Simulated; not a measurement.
# CH₃BN₂O: single points with varied inputs, part 2 of 2

Gaussian basis; the settings change from run to run. The steps go on from the part before.

**9. wB97X/cc-pVDZ**

Options: charge -1, multiplicity 2, a grid of angular degree 47.

File in.yaml:

```yaml
crystal:
  periodic: [false, false, false]
  atoms:
    - {symbol: N, position_ang: [0.591365, 1.047535, 2.023757]}
    - {symbol: C, position_ang: [0.304690, 0.366702, 1.023764]}
    - {symbol: O, position_ang: [0.264893, -1.046097, 0.919191]}
    - {symbol: B, position_ang: [-0.053465, -0.353078, -0.228715]}
    - {symbol: N, position_ang: [-0.421009, -0.628938, -1.525829]}
    - {symbol: H, position_ang: [0.536557, 2.038231, 1.803323]}
    - {symbol: H, position_ang: [-0.524320, -1.569581, -1.868032]}
    - {symbol: H, position_ang: [-0.606612, 0.088028, -2.203259]}
basis:
  gaussian: {orbitals: cc-pVDZ, final_grid: {core_spheres: 20, valence_spheres: 16, degree: 47}}
total_charge: -1
magnetization: {spin_polarized: true, initial_magnetization: 1}
hamiltonian: {xc: {name: wB97X}}
```

Started as:

```console
$ dft run in.yaml --threads 2 --pin off --events-out ev --progress --plain --max-ram 4352MiB
```

The log of the run:

```text
Functional definition: wB97X
  name "wB97X"
  cite "Chai & Head-Gordon, J. Chem. Phys. 128, 084106 (2008) doi:10.1063/1.2834918"
  cite "Becke, J. Chem. Phys. 107, 8554 (1997) doi:10.1063/1.475007"
  parameter omega = 0.3/bohr
  parameter cx = 0.157706
  parameter cx1 = 0.726479
  parameter cx2 = 1.04760
  parameter cx3 = -5.70635
  parameter cx4 = 13.2794
  parameter css1 = -4.33879
  parameter css2 = 18.2308
  parameter css3 = -31.7430
  parameter css4 = 17.2901
  parameter cos1 = 2.37031
  parameter cos2 = -11.3995
  parameter cos3 = 6.58405
  parameter cos4 = -3.78132
  # The coefficients of nought are those of the uniform gas.
  exchange = spin_sum(e_x_unif_sr(omega)*poly(b97_u_x, 1 - cx, cx1, cx2, cx3, cx4)) + cx*exact_x_sr(omega)
      + exact_x_lr(omega)
  correlation = spin_sum(e_c_pw_same_spin*poly(b97_u_same, 1, css1, css2, css3, css4))
      + integral(e_c_pw_opposite_spin*poly(b97_u_opposite, 1, cos1, cos2, cos3, cos4))
793 factors; integrals over basis functions are off by at most 1.4e-3 eV
230 factors; integrals over basis functions are off by at most 5.8e-6 eV
mean field evaluation 1: about -6782.0139 eV, gradient 2.8e1 eV
mean field evaluation 2: about -6783.0599 eV, gradient 2.5e1 eV
mean field evaluation 4: about -6785.4809 eV, gradient 1.4e0 eV
mean field evaluation 8: about -6785.6758 eV, gradient 1.4e-1 eV
mean field evaluation 16: about -6785.6768 eV, gradient 4.4e-3 eV
mean field -6785.67678961 eV, -249.3690225211 hartree, gradient 3.1e-5 eV, S^2 0.754083; 2 other end points of the search recorded, 0 dependent functions left out
reference -6785.67676715 eV, -249.3690216960 hartree; 19, 18 occupied and 66, 67 virtual orbitals, 793 factors
Total energy: -6785.67676715 eV, -249.3690216960 hartree
```

Run time: 5.5 s. Hardware: 2 threads of Arm Neoverse V1, shared host; peak memory 0.25 GiB.

⟨S²⟩ 0.754.

**10. SVWN5/aug-cc-pVDZ**

Set apart from the defaults: coordinates scaled by 0.96.

File in.yaml:

```yaml
crystal:
  periodic: [false, false, false]
  atoms:
    - {symbol: N, position_ang: [0.567710, 1.005634, 1.942806]}
    - {symbol: C, position_ang: [0.292502, 0.352034, 0.982813]}
    - {symbol: O, position_ang: [0.254297, -1.004253, 0.882424]}
    - {symbol: B, position_ang: [-0.051327, -0.338955, -0.219566]}
    - {symbol: N, position_ang: [-0.404169, -0.603781, -1.464796]}
    - {symbol: H, position_ang: [0.515095, 1.956701, 1.731190]}
    - {symbol: H, position_ang: [-0.503347, -1.506798, -1.793311]}
    - {symbol: H, position_ang: [-0.582347, 0.084507, -2.115128]}
basis:
  gaussian: {orbitals: aug-cc-pVDZ}
hamiltonian: {xc: {name: SVWN5}}
output: {forces: true}
```

Same command.

The log of the run:

```text
Functional definition: SVWN5
  name "SVWN5"
  cite "Dirac, Proc. Camb. Phil. Soc. 26, 376 (1930) doi:10.1017/S0305004100016108"
  cite "Slater, Phys. Rev. 81, 385 (1951) doi:10.1103/PhysRev.81.385"
  cite "Vosko, Wilk & Nusair, Can. J. Phys. 58, 1200 (1980) doi:10.1139/p80-159"
  exchange = slater_x
  correlation = vwn5_c
1240 factors; their error is unknown
mean field evaluation 1: about -6717.4908 eV, gradient 9.1e1 eV
mean field evaluation 2: about -6679.7059 eV, gradient 1.5e2 eV
mean field evaluation 4: about -6732.9700 eV, gradient 2.5e1 eV
mean field evaluation 8: about -6734.2599 eV, gradient 1.2e-1 eV
mean field evaluation 16: about -6734.2245 eV, gradient 1.7e-3 eV
mean field -6734.22453290 eV, -247.4781869628 hartree, gradient 1.8e-5 eV, S^2 0.000000; 0 other end points of the search recorded, 0 dependent functions left out
the calculation of the forces begins
reference -6734.22459551 eV, -247.4781892635 hartree; 18, 18 occupied and 124, 124 virtual orbitals, 1240 factors
Total energy: -6734.22459551 eV, -247.4781892635 hartree
Atom 0 at     0.567710     1.005634     1.942806 Å, force     1.351303     0.922151     4.772495 eV/Å
Atom 1 at     0.292502     0.352034     0.982813 Å, force    -0.607752    -0.307106    -2.149625 eV/Å
Atom 2 at     0.254297    -1.004253     0.882424 Å, force     0.527334    -3.564879     1.964464 eV/Å
Atom 3 at    -0.051327    -0.338955    -0.219566 Å, force    -0.372383     0.962822    -1.347026 eV/Å
Atom 4 at    -0.404169    -0.603781    -1.464796 Å, force     0.000759    -0.055578     0.004246 eV/Å
Atom 5 at     0.515095     1.956701     1.731190 Å, force    -0.058516     2.681359    -0.277235 eV/Å
Atom 6 at    -0.503347    -1.506798    -1.793311 Å, force    -0.303213    -2.724324    -1.005260 eV/Å
Atom 7 at    -0.582347     0.084507    -2.115128 Å, force    -0.537531     2.085555    -1.962059 eV/Å
Dipole moment:    -0.265960     0.092713    -0.946444 e Å
```

It took 1.6 s on 2 threads of Arm Neoverse V1, shared host.

Largest force 5.045 eV/Å, dipole 4.74 D.

**11. All runs side by side**

| level | charge | multiplicity | geometry | functions | energy (eV) | time |
| --- | --- | --- | --- | --- | --- | --- |
| r2SCAN/def2-mTZVPP | 0 | 1 | relaxed | 125 | -6786.990 | 5.5 s |
| B3LYP5/def2-SVPD | 0 | 1 | relaxed | 127 | -6784.968 | 4.8 s |
| RPBE/cc-pVTZ-DK | 0 | 1 | shaken | 192 | -6792.864 | 3.7 s |
| PBE0/6-31++G** | 0 | 1 | relaxed | 113 | -6782.336 | 3.7 s |
| revPBE0/def2-mTZVP | 1 | 2 | scaled | 109 | -6769.531 | 12 s |
| B97M-V/def2-SVP | 0 | 1 | relaxed | 85 | -6783.537 | 5 s |
| LC-wPBE/def2-TZVPD | 0 | 1 | relaxed | 215 | -6787.885 | 22 s |
| wB97X/cc-pVDZ | -1 | 2 | relaxed | 85 | -6785.677 | 5.5 s |
| SVWN5/aug-cc-pVDZ | 0 | 1 | scaled | 142 | -6734.225 | 1.6 s |

**12. Outcome**

This closing draws on all 2 parts.

| quantity | value |
| --- | --- |
| runs | 9 |
| quickest | SVWN5/aug-cc-pVDZ, 1.6 s |
| slowest | LC-wPBE/def2-TZVPD, 22 s |
| spread of total energies, same state and geometry | 5.5 eV |
| dipole, same state and geometry | 4.87 to 5.15 D |

What this shows: Run time spans a factor of 14, from SVWN5/aug-cc-pVDZ to LC-wPBE/def2-TZVPD. The jobs differ in tasks and options as well as level. At the PBE0-D4/def2-TZVP geometry and in the same state, runs without warnings or point charges leave forces up to 0.74 eV/Å (r2SCAN/def2-mTZVPP), against 5.0 eV/Å where the atoms were moved. At that geometry and state the dipole changes by 6 % between the lowest and highest value.
